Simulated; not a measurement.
# C2H5AlF2O: single points with varied inputs

How do the results and run time of C2H5AlF2O respond when the settings are drawn wide?

Program: an electronic-structure code, Gaussian basis. Level of theory: the settings change from run to run. These are calculated values, not measurements.

### Step 1. The molecule

An earlier PBE0-D4 in a triple-zeta def2 set relaxation fixed the geometry.

11 atoms, charge 0, spin multiplicity 1.

Atoms are counted from 1 here; the program's logs count them from 0.

Bond lengths: O1–Al2 1.685 Å, O1–H7 0.955 Å, Al2–F3 1.649 Å, Al2–C4 1.942 Å, C4–C5 1.504 Å, C4–H8 1.097 Å, C4–H9 1.096 Å, C5–F6 1.391 Å, C5–H10 1.094 Å, C5–H11 1.094 Å. Angles: Al2–O1–H7 125.4°, O1–Al2–F3 120.1°, O1–Al2–C4 119.9°, F3–Al2–C4 120.1°, Al2–C4–C5 115.1°, Al2–C4–H8 107.8°, Al2–C4–H9 108.0°, C5–C4–H8 109.8°, C5–C4–H9 109.9°, H8–C4–H9 105.8°, C4–C5–F6 110.6°, C4–C5–H10 111.9°, C4–C5–H11 111.9°, F6–C5–H10 106.9°, F6–C5–H11 106.9°, H10–C5–H11 108.2°.

### Step 2. wB97X-V/cc-pVTZ-DK

Options: a point charge of 1.00 e beside it.

Contents of in.yaml:

```yaml
crystal:
  periodic: [false, false, false]
  atoms:
    - {symbol: O, position_ang: [1.034269, 1.199181, -1.646276]}
    - {symbol: Al, position_ang: [0.751203, -0.390913, -1.164588]}
    - {symbol: F, position_ang: [1.346789, -1.643715, -2.057076]}
    - {symbol: C, position_ang: [-0.278689, -0.745190, 0.442900]}
    - {symbol: C, position_ang: [-0.739884, 0.478112, 1.186384]}
    - {symbol: F, position_ang: [-1.471307, 0.118731, 2.313994]}
    - {symbol: H, position_ang: [1.526749, 1.463877, -2.421087]}
    - {symbol: H, position_ang: [-1.143690, -1.356621, 0.159130]}
    - {symbol: H, position_ang: [0.329236, -1.376042, 1.102143]}
    - {symbol: H, position_ang: [0.100386, 1.086992, 1.532622]}
    - {symbol: H, position_ang: [-1.389661, 1.108587, 0.572554]}
basis:
  gaussian: {orbitals: cc-pVTZ-DK, point_charges: [{charge: 1.00, position_ang: [5.251, 0.812, 0.874]}]}
hamiltonian: {xc: {name: wB97X-V}}
output: {forces: true}
```

The run is started by

```
$ dft run in.yaml --threads 4 --pin off --events-out ev --progress --plain --max-ram 10444MiB
```

Standard output:

```text
Functional definition: wB97X-V
  name "wB97X-V"
  cite "Mardirossian & Head-Gordon, Phys. Chem. Chem. Phys. 16, 9904 (2014) doi:10.1039/C3CP54374A"
  cite "Becke, J. Chem. Phys. 107, 8554 (1997) doi:10.1063/1.475007"
  cite "Vydrov & Van Voorhis, J. Chem. Phys. 133, 244103 (2010) doi:10.1063/1.3521275"
  parameter omega = 0.3/bohr
  parameter cx = 0.167
  parameter cx1 = 0.603
  parameter cx2 = 1.194
  parameter css0 = 0.556
  parameter css1 = -0.257
  parameter cos0 = 1.219
  parameter cos1 = -1.850
  parameter b = 6.0
  parameter c = 0.01
  exchange = spin_sum(e_x_unif_sr(omega)*poly(b97_u_x, 1 - cx, cx1, cx2)) + cx*exact_x_sr(omega) + exact_x_lr(omega)
  correlation = spin_sum(e_c_pw_same_spin*poly(b97_u_same, css0, css1))
      + integral(e_c_pw_opposite_spin*poly(b97_u_opposite, cos0, cos1)) + vv10(b, c)
1373 factors; their error is unknown
327 factors; integrals over basis functions are off by at most 7.7e-6 eV
mean field evaluation 1: about -16248.2332 eV, gradient 6.7e1 eV
mean field evaluation 2: about -16248.0341 eV, gradient 7.3e1 eV
mean field evaluation 4: about -16255.6584 eV, gradient 2.2e0 eV
mean field evaluation 8: about -16255.6753 eV, gradient 5.7e-2 eV
mean field evaluation 16: about -16255.6885 eV, gradient 1.6e-4 eV
mean field -16255.68854405 eV, -597.3855354925 hartree, gradient 4.8e-5 eV, S^2 0.000000; 0 other end points of the search recorded, 0 dependent functions left out
the calculation of the forces begins
reference -16255.68854172 eV, -597.3855354069 hartree; 28, 28 occupied and 226, 226 virtual orbitals, 1373 factors
Total energy: -16255.68854172 eV, -597.3855354069 hartree
Relativity: scalar
Atom 0 at     1.034269     1.199181    -1.646276 Å, force     0.445934     0.306615     0.106741 eV/Å
Atom 1 at     0.751203    -0.390913    -1.164588 Å, force    -0.810642    -0.158882     0.057236 eV/Å
Atom 2 at     1.346789    -1.643715    -2.057076 Å, force     0.342498    -0.230139    -0.140513 eV/Å
Atom 3 at    -0.278689    -0.745190     0.442900 Å, force     0.197656    -0.161983    -0.046095 eV/Å
Atom 4 at    -0.739884     0.478112     1.186384 Å, force    -0.192681     0.184942     0.080493 eV/Å
Atom 5 at    -1.471307     0.118731     2.313994 Å, force     0.065850    -0.034536    -0.004507 eV/Å
Atom 6 at     1.526749     1.463877    -2.421087 Å, force    -0.113839     0.052770    -0.139804 eV/Å
Atom 7 at    -1.143690    -1.356621     0.159130 Å, force     0.033339    -0.004639    -0.013424 eV/Å
Atom 8 at     0.329236    -1.376042     1.102143 Å, force    -0.059339    -0.049652     0.068571 eV/Å
Atom 9 at     0.100386     1.086992     1.532622 Å, force     0.040971     0.061387     0.027332 eV/Å
Atom 10 at    -1.389661     1.108587     0.572554 Å, force     0.018883     0.012646    -0.009202 eV/Å
Dipole moment:     0.008555     0.137302    -0.352588 e Å
```

Run time: 22 s. Hardware: 4 threads, shared host; peak memory 0.91 GiB.

Largest force 0.828 eV/Å, dipole 1.82 D.

### Step 3. BCCD(T)/cc-pVDZ

Options: unrestricted orbitals, density fitting with cc-pVTZ-jkfit, correlated electrons set to outside_noble_gas, high accuracy.

Changes to in.yaml since step 2:

```diff
@@ -15,4 +15,6 @@
 basis:
-  gaussian: {orbitals: cc-pVTZ-DK, point_charges: [{charge: 1.00, position_ang: [5.251, 0.812, 0.874]}]}
-hamiltonian: {xc: {name: wB97X-V}}
-output: {forces: true}
+  gaussian: {orbitals: cc-pVDZ, fitting: {mean_field: cc-pVTZ-jkfit}}
+magnetization: {spin_polarized: true, initial_magnetization: 0}
+hamiltonian: {xc: {name: HF}}
+correlation: {method: bccd_t, electrons: outside_noble_gas}
+accuracy: high
```

The command is unchanged.

Standard output:

```text
Functional definition: HF
  name "HF"
  cite "Fock, Z. Phys. 61, 126 (1930) doi:10.1007/BF01340294"
  parent pbe
  exchange = exact_x
  correlation = 0
666 factors; integrals over basis functions are off by at most 1.6e-1 eV
mean field evaluation 1: about -16171.1685 eV, gradient 3.4e1 eV
mean field evaluation 2: about -16174.4409 eV, gradient 2.1e1 eV
mean field evaluation 4: about -16175.8248 eV, gradient 6.4e-1 eV
mean field evaluation 8: about -16171.1697 eV, gradient 3.4e1 eV
mean field -16175.82772230 eV, -594.4507044247 hartree, gradient 2.0e-8 eV, S^2 0.000000; 0 other end points of the search recorded, 0 dependent functions left out
10 core orbitals not correlated: weight in the atoms' cores, before any rotation towards them, 1.000 or more for the frozen orbitals, at most 0.000 for the correlated occupied ones
reference -16175.82772230 eV, -594.4507044247 hartree; 18, 18 occupied and 85, 85 virtual orbitals, 666 factors
second order -24.53535978 eV of doubles, -0.00000000 eV of singles
cycle   1  -24.86239590 eV  change   -3.3e-1 eV  update   1.1e-1
cycle   2  -25.35327070 eV  change   -4.9e-1 eV  update   3.5e-2
cycle   3  -25.49750602 eV  change   -1.4e-1 eV  update   1.9e-2
cycle   4  -25.49283584 eV  change    4.7e-3 eV  update   4.2e-3
cycle   5  -25.48767491 eV  change    5.2e-3 eV  update   1.5e-3
cycle   6  -25.48728203 eV  change    3.9e-4 eV  update   5.0e-4
cycle   7  -25.48712136 eV  change    1.6e-4 eV  update   1.9e-4
cycle   8  -25.48706274 eV  change    5.9e-5 eV  update   6.5e-5
cycle   9  -25.48705471 eV  change    8.0e-6 eV  update   2.5e-5
cycle  10  -25.48706307 eV  change   -8.4e-6 eV  update   8.7e-6
cycle  11  -25.48705678 eV  change    6.3e-6 eV  update   3.2e-6
cycle  12  -25.48705839 eV  change   -1.6e-6 eV  update   1.1e-6
cycle  13  -25.48705879 eV  change   -4.1e-7 eV  update   4.1e-7
cycle  14  -25.48705907 eV  change   -2.7e-7 eV  update   1.7e-7
cycle  15  -25.48705928 eV  change   -2.2e-7 eV  update   6.8e-8
cycle  16  -25.48705927 eV  change    1.4e-8 eV  update   3.5e-8
cycle  17  -25.48705950 eV  change   -2.3e-7 eV  update   1.3e-7
cycle  18  -25.48705952 eV  change   -1.8e-8 eV  update   2.7e-8
cycle  19  -25.48705952 eV  change   -5.2e-9 eV  update   7.6e-9
cycle  20  -25.48705952 eV  change   8.1e-10 eV  update   2.9e-9
perturbative correction -0.60290588 eV, -0.0221563824 hartree
Total energy: -16201.91768770 eV, -595.4094929689 hartree
```

It took 1.9 min on 4 threads, shared host; peak memory 2.9 GiB.

⟨S²⟩ 0.000.

### Step 4. rPW86-PBE/aug-cc-pVTZ

Options: coordinates scaled by 0.96, finite nuclei, a point charge of 0.50 e beside it, rVV10 dispersion.

Contents of in.yaml:

```yaml
crystal:
  periodic: [false, false, false]
  atoms:
    - {symbol: O, position_ang: [0.992898, 1.151213, -1.580425]}
    - {symbol: Al, position_ang: [0.721155, -0.375277, -1.118005]}
    - {symbol: F, position_ang: [1.292917, -1.577967, -1.974793]}
    - {symbol: C, position_ang: [-0.267542, -0.715383, 0.425184]}
    - {symbol: C, position_ang: [-0.710288, 0.458988, 1.138929]}
    - {symbol: F, position_ang: [-1.412455, 0.113982, 2.221435]}
    - {symbol: H, position_ang: [1.465679, 1.405322, -2.324243]}
    - {symbol: H, position_ang: [-1.097943, -1.302356, 0.152764]}
    - {symbol: H, position_ang: [0.316067, -1.321000, 1.058057]}
    - {symbol: H, position_ang: [0.096370, 1.043512, 1.471317]}
    - {symbol: H, position_ang: [-1.334074, 1.064244, 0.549652]}
basis:
  gaussian: {orbitals: aug-cc-pVTZ, nuclear_model: gaussian, point_charges: [{charge: 0.50, position_ang: [5.095, 0.997, 0.950]}]}
hamiltonian: {xc: {name: rPW86-PBE}, dispersion: rvv10}
output: {forces: true}
```

Same command.

Standard output:

```text
Functional definition: rPW86-PBE+rVV10
  name "rPW86-PBE+rVV10"
  cite "Murray, Lee & Langreth, J. Chem. Theory Comput. 5, 2754 (2009) doi:10.1021/ct900365q"
  cite "Perdew, Burke & Ernzerhof, Phys. Rev. Lett. 77, 3865 (1996) doi:10.1103/PhysRevLett.77.3865"
  cite "Vydrov & Van Voorhis, J. Chem. Phys. 133, 244103 (2010) doi:10.1063/1.3521275"
  cite "Sabatini, Gorni & de Gironcoli, Phys. Rev. B 87, 041108(R) (2013) doi:10.1103/PhysRevB.87.041108"
  parent "pbe"
  exchange = rpw86_x
  correlation = pbe_c + rvv10(6.3, 0.0093)
1697 factors; their error is unknown
mean field evaluation 1: about -16234.9054 eV, gradient 1.2e2 eV
mean field evaluation 2: about -16126.9796 eV, gradient 2.3e2 eV
mean field evaluation 4: about -16257.5407 eV, gradient 3.3e1 eV
mean field evaluation 8: about -16259.3000 eV, gradient 1.7e-1 eV
mean field evaluation 16: about -16259.2626 eV, gradient 6.1e-4 eV
mean field -16259.26256111 eV, -597.5168781968 hartree, gradient 3.1e-5 eV, S^2 0.000000; 0 other end points of the search recorded, 0 dependent functions left out
the calculation of the forces begins
reference -16259.26270869 eV, -597.5168836202 hartree; 28, 28 occupied and 367, 367 virtual orbitals, 1697 factors
Total energy: -16259.26270869 eV, -597.5168836202 hartree
Atom 0 at     0.992898     1.151213    -1.580425 Å, force    -0.604283     2.108782     1.286176 eV/Å
Atom 1 at     0.721155    -0.375277    -1.118005 Å, force    -1.181977    -0.368921     1.279557 eV/Å
Atom 2 at     1.292917    -1.577967    -1.974793 Å, force     1.303556    -2.527284    -1.789113 eV/Å
Atom 3 at    -0.267542    -0.715383     0.425184 Å, force     0.430160    -0.271888    -0.544355 eV/Å
Atom 4 at    -0.710288     0.458988     1.138929 Å, force     0.488835     0.651687    -0.862763 eV/Å
Atom 5 at    -1.412455     0.113982     2.221435 Å, force    -1.886989    -0.836979     2.957461 eV/Å
Atom 6 at     1.465679     1.405322    -2.324243 Å, force     1.346924     1.003507    -2.283776 eV/Å
Atom 7 at    -1.097943    -1.302356     0.152764 Å, force    -1.311810    -1.007413    -0.476094 eV/Å
Atom 8 at     0.316067    -1.321000     1.058057 Å, force     0.932150    -1.059419     1.029970 eV/Å
Atom 9 at     0.096370     1.043512     1.471317 Å, force     1.446385     1.142429     0.484745 eV/Å
Atom 10 at    -1.334074     1.064244     0.549652 Å, force    -0.982108     1.150547    -1.090070 eV/Å
Dipole moment:     0.070248     0.125659    -0.304344 e Å
```

It took 36 s on 4 threads, shared host; peak memory 0.86 GiB.

Largest force 3.607 eV/Å, dipole 1.62 D.

### Step 5. r2SCANh/STO-3G

This run has atoms shaken by 0.03 Å, D4 dispersion.

Contents of in.yaml:

```yaml
crystal:
  periodic: [false, false, false]
  atoms:
    - {symbol: O, position_ang: [1.071007, 1.224943, -1.698278]}
    - {symbol: Al, position_ang: [0.749900, -0.400358, -1.182741]}
    - {symbol: F, position_ang: [1.378604, -1.621058, -1.988416]}
    - {symbol: C, position_ang: [-0.298446, -0.721801, 0.479827]}
    - {symbol: C, position_ang: [-0.736444, 0.453266, 1.157595]}
    - {symbol: F, position_ang: [-1.475076, 0.124488, 2.305775]}
    - {symbol: H, position_ang: [1.503494, 1.485202, -2.452883]}
    - {symbol: H, position_ang: [-1.158548, -1.374701, 0.177258]}
    - {symbol: H, position_ang: [0.335188, -1.404303, 1.130164]}
    - {symbol: H, position_ang: [0.126041, 1.095949, 1.512190]}
    - {symbol: H, position_ang: [-1.340082, 1.155794, 0.523737]}
basis:
  gaussian: {orbitals: STO-3G}
hamiltonian: {xc: {name: r2SCANh}, dispersion: d4}
```

Same command.

Standard output:

```text
Functional definition: r2SCANh
  name "r2SCANh"
  cite "Bursch, Neugebauer, Ehlert & Grimme, J. Chem. Phys. 156, 134105 (2022) doi:10.1063/5.0086040"
  cite "Furness, Kaplan, Ning, Perdew & Sun, J. Phys. Chem. Lett. 11, 8208 (2020) doi:10.1021/acs.jpclett.0c02405"
  cite "Furness, Kaplan, Ning, Perdew & Sun, J. Phys. Chem. Lett. 11, 9248 (2020) doi:10.1021/acs.jpclett.0c03077"
  parent r2scan
  parameter a = 0.1
  parameter k0 = 0.174
  parameter k1 = 0.065
  parameter a1 = 4.9479
  exchange = (1 - a)*r2scan_x(k0 = k0, k1 = k1, a1 = a1) + a*exact_x
  correlation = r2scan_c
527 factors; integrals over basis functions are off by at most 5.9e-5 eV
mean field evaluation 1: about -16014.2869 eV, gradient 3.1e1 eV
mean field evaluation 2: about -16011.2225 eV, gradient 4.6e1 eV
mean field evaluation 4: about -16017.6586 eV, gradient 2.2e0 eV
mean field evaluation 8: about -16017.5894 eV, gradient 3.8e-2 eV
mean field -16017.58942969 eV, -588.6355544289 hartree, gradient 6.8e-5 eV, S^2 0.000000; 0 other end points of the search recorded, 0 dependent functions left out
reference -16017.58943512 eV, -588.6355546285 hartree; 28, 28 occupied and 11, 11 virtual orbitals, 527 factors
Total energy: -16017.64090859 eV, -588.6374462438 hartree
```

It took 1.8 s on 4 threads, shared host.

### Step 6. revPBE0/x2c-TZVPPall

Options: multiplicity 3, density fitting with cc-pVTZ-jkfit, a grid of angular degree 47, D4 dispersion.

Contents of in.yaml:

```yaml
crystal:
  periodic: [false, false, false]
  atoms:
    - {symbol: O, position_ang: [1.034269, 1.199181, -1.646276]}
    - {symbol: Al, position_ang: [0.751203, -0.390913, -1.164588]}
    - {symbol: F, position_ang: [1.346789, -1.643715, -2.057076]}
    - {symbol: C, position_ang: [-0.278689, -0.745190, 0.442900]}
    - {symbol: C, position_ang: [-0.739884, 0.478112, 1.186384]}
    - {symbol: F, position_ang: [-1.471307, 0.118731, 2.313994]}
    - {symbol: H, position_ang: [1.526749, 1.463877, -2.421087]}
    - {symbol: H, position_ang: [-1.143690, -1.356621, 0.159130]}
    - {symbol: H, position_ang: [0.329236, -1.376042, 1.102143]}
    - {symbol: H, position_ang: [0.100386, 1.086992, 1.532622]}
    - {symbol: H, position_ang: [-1.389661, 1.108587, 0.572554]}
basis:
  gaussian: {orbitals: x2c-TZVPPall, fitting: {mean_field: cc-pVTZ-jkfit}, final_grid: {core_spheres: 20, valence_spheres: 16, degree: 47}}
magnetization: {spin_polarized: true, initial_magnetization: 2}
hamiltonian: {xc: {name: revPBE0}, dispersion: d4}
output: {forces: true}
```

Same command.

Standard output:

```text
Functional definition: revPBE0
  name "revPBE0"
  cite "Zhang & Yang, Phys. Rev. Lett. 80, 890 (1998) doi:10.1103/PhysRevLett.80.890"
  cite "Adamo & Barone, J. Chem. Phys. 110, 6158 (1999) doi:10.1063/1.478522"
  cite "Perdew, Burke & Ernzerhof, Phys. Rev. Lett. 77, 3865 (1996) doi:10.1103/PhysRevLett.77.3865"
  parameter a = 0.25
  parameter kappa = 1.245
  parameter beta = 0.06672455060314922
  exchange = (1 - a)*pbe_x(kappa = kappa, mu = beta*pi^2/3) + a*exact_x
  correlation = pbe_c(beta = beta)
666 factors; integrals over basis functions are off by at most 8.4e-1 eV
mean field evaluation 1: about -16231.6994 eV, gradient 6.1e1 eV
mean field evaluation 2: about -16176.8096 eV, gradient 1.2e2 eV
mean field evaluation 4: about -16241.1694 eV, gradient 3.6e1 eV
mean field evaluation 8: about -16247.7121 eV, gradient 2.9e0 eV
mean field evaluation 16: about -16247.7655 eV, gradient 9.9e-3 eV
mean field evaluation 32: about -16247.7655 eV, gradient 1.0e-4 eV
mean field -16247.76548979 eV, -597.0943686189 hartree, gradient 5.4e-6 eV, S^2 2.007703; 7 other end points of the search recorded, 0 dependent functions left out
the calculation of the forces begins
reference -16247.76553613 eV, -597.0943703217 hartree; 29, 27 occupied and 238, 240 virtual orbitals, 666 factors
Total energy: -16248.21074606 eV, -597.1107314851 hartree
Relativity: scalar
Atom 0 at     1.034269     1.199181    -1.646276 Å, force    -0.386210     1.155839     0.539097 eV/Å
Atom 1 at     0.751203    -0.390913    -1.164588 Å, force     2.114406     0.452302    -3.172175 eV/Å
Atom 2 at     1.346789    -1.643715    -2.057076 Å, force    -0.045481    -0.800797     0.047345 eV/Å
Atom 3 at    -0.278689    -0.745190     0.442900 Å, force    -3.506178    -1.760270     5.445710 eV/Å
Atom 4 at    -0.739884     0.478112     1.186384 Å, force     0.230102     2.064571    -0.310320 eV/Å
Atom 5 at    -1.471307     0.118731     2.313994 Å, force     0.301654    -0.696587    -0.485185 eV/Å
Atom 6 at     1.526749     1.463877    -2.421087 Å, force     0.153333    -0.163906    -0.241079 eV/Å
Atom 7 at    -1.143690    -1.356621     0.159130 Å, force     0.056390    -0.016356    -1.167482 eV/Å
Atom 8 at     0.329236    -1.376042     1.102143 Å, force     1.024387    -0.016782    -0.551544 eV/Å
Atom 9 at     0.100386     1.086992     1.532622 Å, force     0.001069    -0.110516    -0.073120 eV/Å
Atom 10 at    -1.389661     1.108587     0.572554 Å, force     0.056529    -0.107497    -0.031248 eV/Å
Dipole moment:    -0.315142     0.138899     0.473167 e Å
```

Run time: 50 s. Hardware: 4 threads, shared host; peak memory 0.69 GiB.

Largest force 6.712 eV/Å, dipole 2.81 D, ⟨S²⟩ 2.008.

### Step 7. PBE0/cc-pVTZ

Set apart from the defaults: a grid of angular degree 11, D3(BJ) with three-body dispersion.

Changes to in.yaml since step 6:

```diff
@@ -15,5 +15,3 @@
 basis:
-  gaussian: {orbitals: x2c-TZVPPall, fitting: {mean_field: cc-pVTZ-jkfit}, final_grid: {core_spheres: 20, valence_spheres: 16, degree: 47}}
-magnetization: {spin_polarized: true, initial_magnetization: 2}
-hamiltonian: {xc: {name: revPBE0}, dispersion: d4}
-output: {forces: true}
+  gaussian: {orbitals: cc-pVTZ, final_grid: {core_spheres: 5, valence_spheres: 4, degree: 11}}
+hamiltonian: {xc: {name: PBE0}, dispersion: d3bjatm}
```

Same command.

Standard output:

```text
Functional definition: PBE0
  name "PBE0"
  cite "Adamo & Barone, J. Chem. Phys. 110, 6158 (1999) doi:10.1063/1.478522"
  cite "Perdew, Burke & Ernzerhof, Phys. Rev. Lett. 77, 3865 (1996) doi:10.1103/PhysRevLett.77.3865"
  parent pbe
  parameter a = 0.25
  parameter kappa = 0.804
  parameter beta = 0.06672455060314922
  exchange = (1 - a)*pbe_x(kappa = kappa, mu = beta*pi^2/3) + a*exact_x
  correlation = pbe_c(beta = beta)
1390 factors; their error is unknown
mean field evaluation 1: about -16216.5701 eV, gradient 8.1e1 eV
mean field evaluation 2: about -16203.0191 eV, gradient 1.2e2 eV
mean field evaluation 4: about -16227.8145 eV, gradient 5.6e0 eV
mean field evaluation 8: about -16227.8768 eV, gradient 1.6e0 eV
mean field evaluation 16: about -16227.8806 eV, gradient 8.0e-4 eV
mean field -16227.88060269 eV, -596.3636124963 hartree, gradient 5.4e-5 eV, S^2 0.000000; 0 other end points of the search recorded, 0 dependent functions left out
reference -16227.88063028 eV, -596.3636135102 hartree; 28, 28 occupied and 226, 226 virtual orbitals, 1390 factors
Total energy: -16228.04697386 eV, -596.3697265241 hartree
```

It took 7 s on 4 threads, shared host; peak memory 0.71 GiB.

(Continued in part 2 of 2.)
